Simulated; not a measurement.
# LuAs: elastic constants

The task, for LuAs: get the elastic tensor.

Method: DFT PBE, scalar-relativistic, plane waves, PAW.

2 further runs of the same task are left out: 2 set aside as unsound or not needed.

**What was measured.**

“Extremely large magnetoresistance and compensated Fermi surfaces in the antiferromagnetic semimetal YbAs”, 2019, arxiv:1906.11383 reports, for a bulk crystal of LuAs: debye temperature 302 K.

How close the calculation comes is told below.

### Step 1. Starting point

It takes space group Fm-3m (No. 225, cubic). The conventional cell has a = 5.696 Å, b = 5.696 Å, c = 5.696 Å, α = 90.00°, β = 90.00°, γ = 90.00°. Around Lu (site symmetry m-3m) lie 6 As at 2.85 Å. As (site symmetry m-3m) is surrounded by 6 Lu at 2.85 Å.

As a file:

```
CELL_PARAMETERS angstrom
0.00000 2.84812 2.84812
2.84812 0.00000 2.84812
2.84812 2.84812 0.00000
ATOMIC_POSITIONS crystal
Lu 0.50000 0.50000 0.50000
As 0.00000 0.00000 0.00000
```

It goes back to an entry of the Materials Project, which need not be the stable form.

This cell was relaxed beforehand with the same method: volume 23.10 Å³/atom, gap on the mesh none (metal).

### Step 2. Strained cells: the elastic tensor

input.yaml

```yaml
crystal:
  lattice:
    - [0.0, 2.8481245853, 2.8481245853]
    - [2.8481245853, 0.0, 2.8481245853]
    - [2.8481245853, 2.8481245853, 0.0]
  atoms:
    - { symbol: Lu, position: [0.5, 0.5, 0.5] }
    - { symbol: As, position: [0.0, 0.0, 0.0] }
basis:
  ecutwfc: 420
kpoints:
  mp_grid: { grid: [12, 12, 12] }
hamiltonian:
  xc: pbe
scf:
  occupations: { method: fermi_dirac, width: 0.15 }
output:
  forces: true
  stress: true
  eigenvalues: true
elastic:
  mode: relaxed_ion
  amplitude: 0.005
```

Command:

```console
$ dft run input.yaml --threads 1 --pin off --max-ram 2560MiB --backend cpu --events-out ev --progress --plain --runs-dir out
```

What it wrote, shortened:

```text
Warning: RAYON_NUM_THREADS=1 ignored (pool sized by the plan → 1); use --threads N
band count auto-derived: 26 (N_el = 40.0; filled up to band 20; 24 by the electrons, moments and atoms)
[...]
Pseudopotentials: kind: paw
Pseudopotential: Lu, paw, valence charge 25, recommended cutoff 420 eV (normal), Lu.paw
Pseudopotential: As, paw, valence charge 15, recommended cutoff 420 eV (normal), As.paw
Functional definition: PBE
[...]
Crystal: 2 atoms, lattice volume = 46.207 Å³
Basis set: ecut = 420 eV, 893 PW (Γ), exchange–correlation on 60×60×60 points (8 copies of the dense FFT grid, shifted against one another)
Bands: 26, of which v1, the nominal top of the filled ones, is band 20 counted from 1 (19 counted from 0)
Symmetry: 48 space group operations
Space group: Fm-3m (ITA 225), of the structure as read, at distance tolerance 3.6e-5 Å
k-points: 72 of 1728
[...]
SCF iter   1: F=—  HF=-19591.443686 eV  |F-HF|=—  |Δ(HF+E_count)|=         —  Δρ=6.85e-4  dr2=2.66e-4  ethr=1.77e-3  ⟨swp⟩=5.5  Hψ=8952  notcnv=0
[...]
SCF iter   6: F=-19591.441534 eV  HF=-19591.441534 eV  |F-HF|=3.64e-12  |Δ(HF+E_count)|=  3.64e-12  Δρ=5.52e-9  dr2=2.17e-14  ethr=1.00e-12  ⟨swp⟩=5.9  Hψ=32697  notcnv=0
[...]
SCF converged after 12 iterations
Free energy (F): -19591.441688 eV
[...]
E sigma→0 (E₀):  -19591.432537 eV
Entropy (-TS):   -0.018302 eV (-9.151 meV/atom)
Fermi energy:    13.356312 eV
[...]
--- Forces (eV/Å), atoms counted from 1 ---
[...]
  moduli (Voigt/Reuss/Hill, GPa): K = 78.82/78.82/78.82   G = 58.88/53.20/56.04   E = 135.91   ν = 0.213
  mechanically stable: yes (min eigenvalue of sym C = 42.97 GPa)
  strain η (Voigt 11):  stress-route row diagonal C_11 = 189.13 GPa, energy-path curvature d²(F+E_count+ΔE)/dδ²/Ω₀ = 189.15 GPa
    cells at ±δ against ±2δ: C11 189.23 and 189.52 GPa, apart by 0.15 % of the column's largest entry
         δ    σ_11 (GPa)             F (eV)   n_scf  n_hpsi   n_pw
    -1.000e-2      -2.0051      -19591.4388646      13  135459    922   relax 0 steps, max|allowed force component| 2.52e-29 eV/Å
    -5.000e-3      -0.9690      -19591.4410039       5   84980    930   relax 0 steps, max|allowed force component| 2.22e-28 eV/Å
     5.000e-3       0.9233      -19591.4410097       7  126001    934   relax 0 steps, max|allowed force component| 6.41e-30 eV/Å
     1.000e-2       1.7853      -19591.4390517      11  128548    934   relax 0 steps, max|allowed force component| 2.56e-29 eV/Å
  strain η (Voigt 23):  stress-route row diagonal C_44 = 42.97 GPa, energy-path curvature d²(F+E_count+ΔE)/dδ²/Ω₀ = 42.98 GPa
    cells at ±δ against ±2δ: C44 42.97 and 42.97 GPa, apart by 0.00 % of the column's largest entry
         δ    σ_23 (GPa)             F (eV)   n_scf  n_hpsi   n_pw
    -1.000e-2      -0.4297      -19591.4410698      11  206687    930   relax 0 steps, max|allowed force component| 2.03e-28 eV/Å
    -5.000e-3      -0.2149      -19591.4415337       6  182447    934   relax 0 steps, max|allowed force component| 3.12e-28 eV/Å
     5.000e-3       0.2149      -19591.4415337       6  178480    934   relax 0 steps, max|allowed force component| 3.12e-28 eV/Å
     1.000e-2       0.4297      -19591.4410698       9  173082    930   relax 0 steps, max|allowed force component| 5.55e-29 eV/Å
```

It took 2.4 min on 1 thread of Intel Xeon Platinum 8259CL at 2.50GHz (Skylake/Cascade Lake), shared host; peak memory 0.65 GiB.

Derived from the tensor and the density, 8.980 g/cm³, with v_l = √((B+4G/3)/ρ), v_t = √(G/ρ), v_m = [(2/v_t³+1/v_l³)/3]^(−1/3) and Θ = (ħ/k_B)·v_m·(6π²n/V)^(1/3):

| quantity | value |
| --- | --- |
| bulk modulus B | 78.8 GPa |
| shear modulus G | 56.0 GPa |
| B/G | 1.41 |
| universal anisotropy index | 0.53 |
| sound speeds v_l, v_t | 4135, 2498 m/s |
| Debye temperature Θ | 289 K |

Young's modulus by Cartesian direction:

| direction | E (GPa) |
| --- | --- |
| (1, 0, 0) | 184 |
| (0, 1, 0) | 184 |
| (0, 0, 1) | 184 |
| (1, 1, 0) | 121 |
| (1, 0, 1) | 121 |
| (0, 1, 1) | 121 |
| (1, 1, 1) | 109 |

### Step 3. Summary of results

```
                    quantity            value
 C11, C12, C44 (relaxed-ion)  189, 24, 43 GPa
B, G, E (Hill) (relaxed-ion)  79, 56, 136 GPa
 Poisson ratio (relaxed-ion)             0.21
           Debye temperature            289 K
```

The tensor is positive definite (least eigenvalue 43 GPa), so the crystal resists every homogeneous strain. By Pugh's rule of thumb B/G = 1.41 (under 1.75) points to a brittle solid; Young's modulus ranges from about 109 to 184 GPa with direction. Measured Debye temperature of LuAs: 302 K (“Extremely large magnetoresistance and compensated Fermi surfaces in the antiferromagnetic semimetal YbAs”, 2019, arxiv:1906.11383). This calculation gives 289 K (-4.4 %). Spin-orbit coupling is left out for Lu. For a metal these values are sensitive to the k mesh.
